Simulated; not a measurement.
**BaAlGeH: response to strain**

Aim: deform BaAlGeH (equal xx and yy strain of +2 %) and compute stress, forces and field gradients with LAPW, PAW and all-electron datasets made for the crystal.

Program: an electronic-structure code. Level of theory: DFT PBEsol, scalar-relativistic. These are calculated values, not measurements.

## (1) Starting point

Symmetry: P3m1, No. 156, trigonal system. The conventional cell has a = 4.345 Å, b = 4.345 Å, c = 5.216 Å, α = 90.00°, β = 90.00°, γ = 120.00°. Ba (site symmetry 3m) is surrounded by 3 H at 2.60 Å. Al (site symmetry 3m) is surrounded by 1 H at 1.73 Å. Ge (site symmetry 3m) is surrounded by 3 Al at 2.55 Å. H (site symmetry 3m) is surrounded by 1 Al at 1.73 Å.

Coordinates:

```cif
data_structure
_symmetry_space_group_name_H-M 'P3m1'
_symmetry_Int_Tables_number 156
_cell_length_a 4.3448
_cell_length_b 4.3448
_cell_length_c 5.2161
_cell_angle_alpha 90.000
_cell_angle_beta 90.000
_cell_angle_gamma 120.000
_cell_volume 85.27
loop_
_atom_site_label
_atom_site_type_symbol
_atom_site_symmetry_multiplicity
_atom_site_Wyckoff_symbol
_atom_site_fract_x
_atom_site_fract_y
_atom_site_fract_z
_atom_site_occupancy
Ba1 Ba 1 a 0.00000 0.00000 0.00000 1
Al1 Al 1 c 0.66667 0.33333 0.53950 1
Ge1 Ge 1 b 0.33333 0.66667 0.45510 1
H1 H 1 c 0.66667 0.33333 0.87030 1
```

The file gives the conventional cell by its symmetry; the runs use the cell typed in the input.

Atoms are numbered in the order of the input: Ba1, Al2, Ge3, H4.

## (2) After the deformation

Space group P3m1 before, P3m1 after.

## (3) All-electron LAPW

input.yaml

```yaml
crystal:
  lattice:
    - [4.4317359982, 0.0, 0.0]
    - [-2.2158679991, 3.8379959573, 0.0]
    - [0.0, 0.0, 5.21606]
  atoms:
    - { symbol: Ba, position: [0.0, 0.0, 0.0] }
    - { symbol: Al, position: [0.6666666667, 0.3333333333, 0.5395] }
    - { symbol: Ge, position: [0.3333333333, 0.6666666667, 0.4551] }
    - { symbol: H, position: [0.6666666667, 0.3333333333, 0.8703] }
kpoints:
  mp_grid: { grid: [8, 8, 6] }
  band_path:
    path:
      - [0.0, 0.0, 0.0]
      - [0.5, 0.0, 0.0]
      - [0.3333333333, 0.3333333333, 0.0]
      - [0.0, 0.0, 0.0]
      - [0.0, 0.0, 0.5]
      - [0.5, 0.0, 0.5]
      - [0.3333333333, 0.3333333333, 0.5]
      - [0.0, 0.0, 0.5]
      - [0.5, 0.0, 0.5]
    npoints: 5
scf:
  occupations: { method: fermi_dirac, width: 0.02 }
hamiltonian:
  xc: pbesol
  pseudopotentials: { kind: all_electron, lapw: { basis_error: 0.001 } }
output:
  forces: true
  stress: true
  eigenvalues: true
```

Run with:

```bash
$ dft run input.yaml --threads 1 --pin off --max-ram 4096MiB --backend cpu --events-out ev --progress --plain --runs-dir out
```

What it wrote:

```text
LAPW: plane waves up to 8.848 Å⁻¹, error target 1.0e-3 eV per atom; small_component_spin mean_spin; H in spheres of 0.646 Å, 1 of its electrons in bands, Dirac shells []; Al in spheres of 1.079 Å, 11 of its electrons in bands, Dirac shells []; Ge in spheres of 1.265 Å, 22 of its electrons in bands, Dirac shells []; Ba in spheres of 1.265 Å, 28 of its electrons in bands, Dirac shells []
Engine: dft
Pseudopotentials: kind: all_electron
Pseudopotential: Ba, LAPW, valence charge 28, Koelling and Harmon's equation, gaussian nucleus
Pseudopotential: Al, LAPW, valence charge 11, Koelling and Harmon's equation, gaussian nucleus
Pseudopotential: Ge, LAPW, valence charge 22, Koelling and Harmon's equation, gaussian nucleus
Pseudopotential: H, LAPW, valence charge 1, Koelling and Harmon's equation, gaussian nucleus
Functional definition: PBEsol
  exchange = pbesol_x
  correlation = pbesol_c
Crystal: 4 atoms, lattice volume = 88.720 Å³
Basis set: ecut = 298.2472392425908 eV, 1035 PW (Γ), exchange–correlation at level 2
Bands: 38, of which v1, the nominal top of the filled ones, is band 31 counted from 1 (30 counted from 0)
Symmetry: 6 space group operations
Space group: P3m1 (ITA 156), of the structure as read, at distance tolerance 4.5e-5 Å
k-points: 50 of 384 (time reversal used)
Non-local potential: Ba, projectors of the file, none
Non-local potential: Al, projectors of the file, none
Non-local potential: Ge, projectors of the file, none
Non-local potential: H, projectors of the file, none
Initial density: superposition of atomic densities (chi_scale 0.1, normalization cell, long waves kept (reshape's long-wave potential 0.00 eV rms))
Initial wavefunctions: plane waves of lowest kinetic energy (no species holds an atomic orbital)
Functional: x = pbesol(κ = 0.804, μ = 0.12345679012345678), c = pbesol(β = 0.046)
iter 1 solved again at ethr=2.16e-3 eV; its pass at ethr=1.00e-1 eV (dr2=1.34e0 eV) is discarded
SCF iter   1: F=—  HF=-284973.145709 eV  |F-HF|=—  |Δ(HF+E_count)|=         —  Δρ=3.36e-2  dr2=1.34e0  ethr=2.16e-3  ⟨swp⟩=2.0  Hψ=12670  notcnv=0
preconditioner: auto → Resta (q_TF=auto, 2.570 Å⁻¹)  ε∞=3.1  [insulator: Δε(μ)=1.039 eV  Ē_g=10.989 eV  σ=0.020 eV  W_gap=1.00  n_scr=22 (ndim 8)  ℏωp=15.8 eV  f_vac=0.000  D(μ)=0.00/eV (n_scr^D=0)  ε∞_Penn≈3.1]
SCF iter   2: F=—  HF=-284972.741099 eV  |F-HF|=—  |Δ(HF+E_count)|=   4.05e-1  Δρ=1.70e-2  dr2=3.68e-1  ethr=2.16e-3  ⟨swp⟩=3.0  Hψ=6126  notcnv=0
iter 3 solved again at ethr=1.17e-5 eV; its pass at ethr=5.93e-4 eV (dr2=7.28e-3 eV) is discarded
SCF iter   3: F=—  HF=-284972.639522 eV  |F-HF|=—  |Δ(HF+E_count)|=   1.02e-1  Δρ=2.79e-3  dr2=7.30e-3  ethr=1.17e-5  ⟨swp⟩=2.0  Hψ=10280  notcnv=0
SCF iter   4: F=—  HF=-284972.634197 eV  |F-HF|=—  |Δ(HF+E_count)|=         —  Δρ=1.64e-3  dr2=3.69e-3  ethr=1.17e-5  ⟨swp⟩=2.6  Hψ=5925  notcnv=0
the basis was enlarged: its passes take 178.7 KiB over the memory plan, 1 of 1 planned eigensolver slots
SCF iter   5: F=—  HF=-284972.632969 eV  |F-HF|=—  |Δ(HF+E_count)|=   1.23e-3  Δρ=7.59e-4  dr2=7.58e-4  ethr=5.95e-6  ⟨swp⟩=2.0  Hψ=5587  notcnv=0
SCF iter   6: F=—  HF=-284972.632799 eV  |F-HF|=—  |Δ(HF+E_count)|=   1.70e-4  Δρ=2.41e-4  dr2=8.11e-5  ethr=1.22e-6  ⟨swp⟩=2.0  Hψ=5561  notcnv=0
SCF iter   7: F=—  HF=-284972.632810 eV  |F-HF|=—  |Δ(HF+E_count)|=   1.18e-5  Δρ=4.43e-5  dr2=2.61e-6  ethr=1.31e-7  ⟨swp⟩=3.0  Hψ=5718  notcnv=0
SCF iter   8: F=—  HF=-284972.632810 eV  |F-HF|=—  |Δ(HF+E_count)|=   5.77e-8  Δρ=1.02e-5  dr2=1.47e-7  ethr=4.21e-9  ⟨swp⟩=3.0  Hψ=5675  notcnv=0
SCF iter   9: F=-284972.632810 eV  HF=-284972.632810 eV  |F-HF|=9.31e-10  |Δ(HF+E_count)|=   1.46e-8  Δρ=3.50e-6  dr2=1.31e-8  ethr=2.37e-10  ⟨swp⟩=3.0  Hψ=5716  notcnv=0
SCF 1 converged in 9 iterations: F = -284972.632810 eV  dr2 = 1.31e-8
NSCF: frozen V_eff on 41 k-points
SCF converged after 9 iterations
Free energy (F): -284972.632810 eV
Harris-Foulkes:  -284972.632810 eV  (|F-HF|=9.31e-10)
Internal energy: -284972.632810 eV  (E = F + TS)
E sigma→0 (E₀):  -284972.632810 eV
Fermi energy:    9.499784 eV
--- Per-component energies (eV) ---
  E_band       = -3749.748163
  E_kinetic    = 300649.689399
  E_xc         = -7936.686116
  E_electrostatic = -577685.636094  (all electrons and nuclei)
  E_smearing   = -0.000000  (= −TS)
  E_closure    = 0.000000  (closes the sum)
  E_atoms      = -284955.908655  (free atoms, spherical and without spin; not in F)
  Σ components = -284972.632810   (vs F -284972.632810, Δ=0.00e0)
  Basis errors (estimates in eV, not in F): energy 4.9e-4 per atom: plane waves 4.7e-4 (2.9e-4 summed), levels above the bands 5.0e-90, relativity 2.5e-8, radial functions 2.7e-5, core shells 1.7e-9; eigenvalues (radial functions only) 9.2e-6; not estimated: angular momenta, meshes, grids; target (lapw.basis_error) 1.0e-3; muffin-tin radii H 0.646 Å, Al 1.079 Å, Ge 1.265 Å, Ba 1.265 Å
--- Forces (eV/Å), atoms counted from 1 ---
  atom   1  Ba     0.00000000    -0.00000000     0.01366689
  atom   2  Al     0.00000000    -0.00000000    -0.10169468
  atom   3  Ge     0.00000000     0.00000000    -0.06182098
  atom   4  H     -0.00000000     0.00000000     0.14984180
  max |Σ_I F_I| component: 6.97e-6 eV/Å
--- Stress (GPa, compression-positive) ---
       -3.732076       0.000000       0.000000
        0.000000      -3.732076      -0.000000
       -0.000000      -0.000000      -1.989562
  P = ⅓ Tr σ = -3.1512 GPa (-31.512 kbar)
--- Band table (eV; the first three rows and the last of 50) ---
  k-point 0: bands = ["-227.6880", "-164.9076", "-164.9006", "-164.9006", "-152.8836", "-100.1987", "-100.1987", "-100.1714", "-93.4937", "-73.8333", "-73.8292", "-73.8292", "-73.8241", "-73.8241", "-55.1784", "-55.1695", "-55.1695", "-18.1128", "-14.1713", "-14.1713", "-14.1311", "-14.1311", "-14.1258", "-3.4629", "-3.1488", "-3.1488", "0.0952", "4.9303", "8.4978", "8.7147", "8.7147", "10.0710", "12.3162", "12.3162", "13.4353", "13.4353", "13.4459", "13.5071"]
  k-point 1: bands = ["-227.6880", "-164.9076", "-164.9006", "-164.9006", "-152.8836", "-100.1987", "-100.1987", "-100.1714", "-93.4938", "-73.8333", "-73.8292", "-73.8292", "-73.8241", "-73.8241", "-55.1784", "-55.1695", "-55.1695", "-18.1120", "-14.1713", "-14.1713", "-14.1311", "-14.1311", "-14.1258", "-3.5302", "-3.1467", "-3.1467", "0.2710", "4.7105", "8.6192", "8.7896", "8.7896", "10.1731", "11.7842", "11.7842", "12.8151", "12.8457", "12.8457", "14.4491"]
  k-point 2: bands = ["-227.6880", "-164.9076", "-164.9006", "-164.9006", "-152.8836", "-100.1987", "-100.1987", "-100.1714", "-93.4938", "-73.8333", "-73.8292", "-73.8292", "-73.8241", "-73.8241", "-55.1784", "-55.1695", "-55.1695", "-18.1105", "-14.1713", "-14.1713", "-14.1312", "-14.1312", "-14.1257", "-3.6538", "-3.1426", "-3.1426", "0.6475", "4.2522", "8.9210", "8.9638", "8.9638", "10.3091", "11.2233", "11.2233", "12.1197", "12.1197", "12.2635", "15.4114"]
  k-point 49: bands = ["-227.6880", "-164.9076", "-164.9006", "-164.9006", "-152.8836", "-100.1987", "-100.1987", "-100.1714", "-93.4937", "-73.8333", "-73.8292", "-73.8292", "-73.8241", "-73.8241", "-55.1784", "-55.1695", "-55.1695", "-18.0700", "-14.1708", "-14.1696", "-14.1319", "-14.1311", "-14.1240", "-3.5986", "-3.4325", "-3.4161", "1.6203", "3.4954", "6.1761", "7.0970", "8.6762", "12.3161", "12.4250", "13.6639", "13.8047", "13.9384", "14.3546", "14.7482"]
```

It took 39 s on 1 thread of Intel Xeon 6975P-C (Granite Rapids), shared host; peak memory 0.55 GiB.

Read from it: pressure -3.15 GPa; gap 0.77 eV, indirect from A to M; largest force 0.150 eV/Å.

## (4) Frozen-core PAW

input.yaml

```yaml
crystal:
  lattice:
    - [4.4317359982, 0.0, 0.0]
    - [-2.2158679991, 3.8379959573, 0.0]
    - [0.0, 0.0, 5.21606]
  atoms:
    - { symbol: Ba, position: [0.0, 0.0, 0.0] }
    - { symbol: Al, position: [0.6666666667, 0.3333333333, 0.5395] }
    - { symbol: Ge, position: [0.3333333333, 0.6666666667, 0.4551] }
    - { symbol: H, position: [0.6666666667, 0.3333333333, 0.8703] }
kpoints:
  mp_grid: { grid: [8, 8, 6] }
scf:
  occupations: { method: fermi_dirac, width: 0.02 }
hamiltonian:
  xc: pbesol
  pseudopotentials: { kind: paw }
output:
  forces: true
  stress: true
  eigenvalues: true
  efg: { contact_densities: true }
```

Run with:

```bash
$ dft run input.yaml --threads 1 --pin off --max-ram 4096MiB --backend cpu --events-out ev --progress --plain --runs-dir out
```

What it wrote:

```text
Ba: output.efg is read without spin–orbit coupling, which moves field gradients at and beside such atoms by some per cent and up to a factor of two; PAW files take it under magnetization.noncollinear and magnetization.spin_orbit
Engine: dft
Pseudopotentials: kind: paw
Pseudopotential: Ba, paw, valence charge 10, recommended cutoff 420 eV (normal)
Pseudopotential: Al, paw, valence charge 3, recommended cutoff 420 eV (normal)
Pseudopotential: Ge, paw, valence charge 14, recommended cutoff 420 eV (normal)
Pseudopotential: H, paw, valence charge 1, recommended cutoff 420 eV (normal)
Functional definition: PBEsol
  exchange = pbesol_x
  correlation = pbesol_c
Crystal: 4 atoms, lattice volume = 88.720 Å³
Basis set: ecut = 420 eV, 1739 PW (Γ), exchange–correlation on 60×60×72 points (8 copies of the dense FFT grid, shifted against one another)
Bands: 18, of which v1, the nominal top of the filled ones, is band 14 counted from 1 (13 counted from 0)
Symmetry: 6 space group operations
Space group: P3m1 (ITA 156), of the structure as read, at distance tolerance 4.5e-5 Å
k-points: 50 of 384 (time reversal used)
Non-local potential: Ba, projectors of the file, l = 0: 3, l = 1: 2, l = 2: 2, l = 3: 2
Non-local potential: Al, projectors of the file, l = 0: 2, l = 1: 2, l = 2: 1
Non-local potential: Ge, projectors of the file, l = 0: 2, l = 1: 2, l = 2: 3, l = 3: 1
Non-local potential: H, projectors of the file, l = 0: 2, l = 1: 1
PAW form: soft (Blöchl's): semilocal exchange-correlation on the pseudo side does not see the compensation charge
PAW frozen core: Ba, regenerated for the run's functional, and the local potential with it (the file was generated under x = pbe(κ = 0.804, μ = 0.2195149727645171), c = pbe(β = 0.06672455060314922))
PAW frozen core: Al, regenerated for the run's functional, and the local potential with it (the file was generated under x = pbe(κ = 0.804, μ = 0.2195149727645171), c = pbe(β = 0.06672455060314922))
PAW frozen core: Ge, regenerated for the run's functional, and the local potential with it (the file was generated under x = pbe(κ = 0.804, μ = 0.2195149727645171), c = pbe(β = 0.06672455060314922))
PAW one-centre angular grid: Ba, 194 points (default); XC on 64 Gauss nodes
PAW one-centre angular grid: Al, 110 points (default); XC on 64 Gauss nodes
PAW one-centre angular grid: Ge, 590 points (default); XC on 64 Gauss nodes
PAW one-centre angular grid: H, 110 points (default); XC on 64 Gauss nodes
Initial density: superposition of atomic densities (neutral atoms: chi_scale 0, normalization atom), corrected by the library's trained network
Initial wavefunctions: pseudopotential atomic-orbital guess
Functional: x = pbesol(κ = 0.804, μ = 0.12345679012345678), c = pbesol(β = 0.046)
SCF iter   1: F=—  HF=-10658.494762 eV  |F-HF|=—  |Δ(HF+E_count)|=         —  Δρ=4.11e-3  dr2=1.92e-2  ethr=1.77e-3  ⟨swp⟩=7.9  Hψ=5490  notcnv=0
preconditioner: auto → Resta (q_TF=auto, 2.251 Å⁻¹)  ε∞=3.5  [insulator: Δε(μ)=0.731 eV  Ē_g=9.885 eV  σ=0.020 eV  W_gap=1.00  n_scr=20 (ndim 8)  ℏωp=15.8 eV  f_vac=0.000  D(μ)=0.00/eV (n_scr^D=0)  ε∞_Penn≈3.5]
SCF iter   2: F=—  HF=-10658.489177 eV  |F-HF|=—  |Δ(HF+E_count)|=   5.59e-3  Δρ=2.03e-3  dr2=5.07e-3  ethr=6.87e-5  ⟨swp⟩=2.9  Hψ=1652  notcnv=0
SCF iter   3: F=—  HF=-10658.487891 eV  |F-HF|=—  |Δ(HF+E_count)|=   1.29e-3  Δρ=2.89e-4  dr2=7.04e-5  ethr=1.81e-5  ⟨swp⟩=2.9  Hψ=1427  notcnv=0
SCF iter   4: F=—  HF=-10658.487896 eV  |F-HF|=—  |Δ(HF+E_count)|=   5.14e-6  Δρ=1.04e-4  dr2=1.23e-5  ethr=2.51e-7  ⟨swp⟩=2.0  Hψ=1550  notcnv=0
SCF iter   5: F=—  HF=-10658.487899 eV  |F-HF|=—  |Δ(HF+E_count)|=   2.73e-6  Δρ=4.03e-5  dr2=2.39e-6  ethr=4.38e-8  ⟨swp⟩=2.0  Hψ=1550  notcnv=0
SCF iter   6: F=—  HF=-10658.487897 eV  |F-HF|=—  |Δ(HF+E_count)|=   1.30e-6  Δρ=1.14e-5  dr2=1.06e-7  ethr=8.53e-9  ⟨swp⟩=2.0  Hψ=1550  notcnv=0
SCF iter   7: F=-10658.487897 eV  HF=-10658.487897 eV  |F-HF|=1.58e-9  |Δ(HF+E_count)|=   3.54e-8  Δρ=2.34e-6  dr2=4.96e-9  ethr=3.57e-10  ⟨swp⟩=4.1  Hψ=3295  notcnv=0
SCF 1 converged in 7 iterations: F = -10658.487897 eV  dr2 = 4.96e-9
SCF converged after 7 iterations
Free energy (F): -10658.487897 eV
Harris-Foulkes:  -10658.487897 eV  (|F-HF|=1.58e-9)
Internal energy: -10658.487897 eV  (E = F + TS)
E sigma→0 (E₀):  -10658.487897 eV
Fermi energy:    7.481863 eV
--- Per-component energies (eV) ---
  E_band       = -198.246307
  E_kinetic    = 314.995032
  E_local      = -3025.967094  (includes V_loc(G=0)·N_el)
  E_nonlocal   = 489.588907
  E_hartree    = 1309.082762
  E_xc         = -289.567783
  E_vxc        = -240.434588  (∫ρ·V_xc dr)
  E_paw        = -7574.722924  (= ΣΔE_a)
  E_vpaw       = -354.592472  (= ΣTr[D̂ρ^β])
  E_aug_tail   = -0.000843  (compensation charges beyond the density's cutoff)
  E_ewald      = -1882.984463
  E_core_change = 1.088508  (= ΣΔE_core)
  E_smearing   = -0.000000  (= −TS)
  E_closure    = -0.000000  (closes the sum)
  Σ components = -10658.487897   (vs F -10658.487897, Δ=0.00e0)
--- Forces (eV/Å), atoms counted from 1 ---
  atom   1  Ba    -0.00000000     0.00000000     0.01318552
  atom   2  Al     0.00000000    -0.00000000    -0.10544049
  atom   3  Ge     0.00000000     0.00000000    -0.06120823
  atom   4  H     -0.00000000     0.00000000     0.15345695
  max |Σ_I F_I| component: 6.25e-6 eV/Å
--- Stress (GPa, compression-positive) ---
       -3.732972       0.000000      -0.000000
        0.000000      -3.732972      -0.000000
        0.000000      -0.000000      -1.985057
  P = ⅓ Tr σ = -3.1503 GPa (-31.503 kbar)
--- PAW observables at the nuclei: V_zz in 10²¹ V/m², potentials from the cell's mean, atoms counted from 1 ---
  atom   1  Ba V_zz =    +3.720434   η = 0.0000   by run symmetry: allowed
            electrostatic potential = -9621.917363 V   contact ρ = 2062638.505615 e/Å³
  atom   2  Al V_zz =    +0.241541   η = 0.0000   by run symmetry: allowed
            electrostatic potential = -1229.210886 V   contact ρ = 10043.881731 e/Å³
  atom   3  Ge V_zz =    -4.760969   η = 0.0000   by run symmetry: allowed
            electrostatic potential = -4321.971338 V   contact ρ = 209847.073699 e/Å³
  atom   4  H  V_zz =    +0.516860   η = 0.0000   by run symmetry: allowed
            electrostatic potential = -43.390825 V   contact ρ = 2.761981 e/Å³
--- Band table (eV; the first three rows and the last of 50) ---
  k-point 0: bands = ["-20.1302", "-16.1926", "-16.1926", "-16.1497", "-16.1497", "-16.1435", "-5.4801", "-5.1657", "-5.1657", "-1.9206", "2.9139", "6.4809", "6.6975", "6.6975", "8.0526", "10.2968", "10.2968", "11.4167"]
  k-point 1: bands = ["-20.1294", "-16.1926", "-16.1926", "-16.1497", "-16.1497", "-16.1435", "-5.5474", "-5.1637", "-5.1637", "-1.7449", "2.6942", "6.6020", "6.7723", "6.7723", "8.1548", "9.7657", "9.7657", "10.7978"]
  k-point 2: bands = ["-20.1279", "-16.1925", "-16.1925", "-16.1498", "-16.1498", "-16.1434", "-5.6708", "-5.1595", "-5.1595", "-1.3684", "2.2361", "6.9031", "6.9462", "6.9462", "8.2910", "9.2057", "9.2057", "10.1013"]
  k-point 49: bands = ["-20.0874", "-16.1920", "-16.1908", "-16.1505", "-16.1497", "-16.1417", "-5.6156", "-5.4497", "-5.4330", "-0.3963", "1.4799", "4.1590", "5.0808", "6.6591", "10.2967", "10.4059", "11.6447", "11.7875"]
```

Wall time 6.2 s (1 thread of Intel Xeon 6975P-C (Granite Rapids), shared host); peak memory 0.51 GiB.

Read from it: pressure -3.15 GPa; gap on the k mesh 0.77 eV; largest force 0.153 eV/Å; Vzz Ba1 3.72 (η = 0.00), Al2 0.24 (η = 0.00), Ge3 -4.76 (η = 0.00), H4 0.52 (η = 0.00) (10²¹ V/m²).

[end of part 1 of 2]
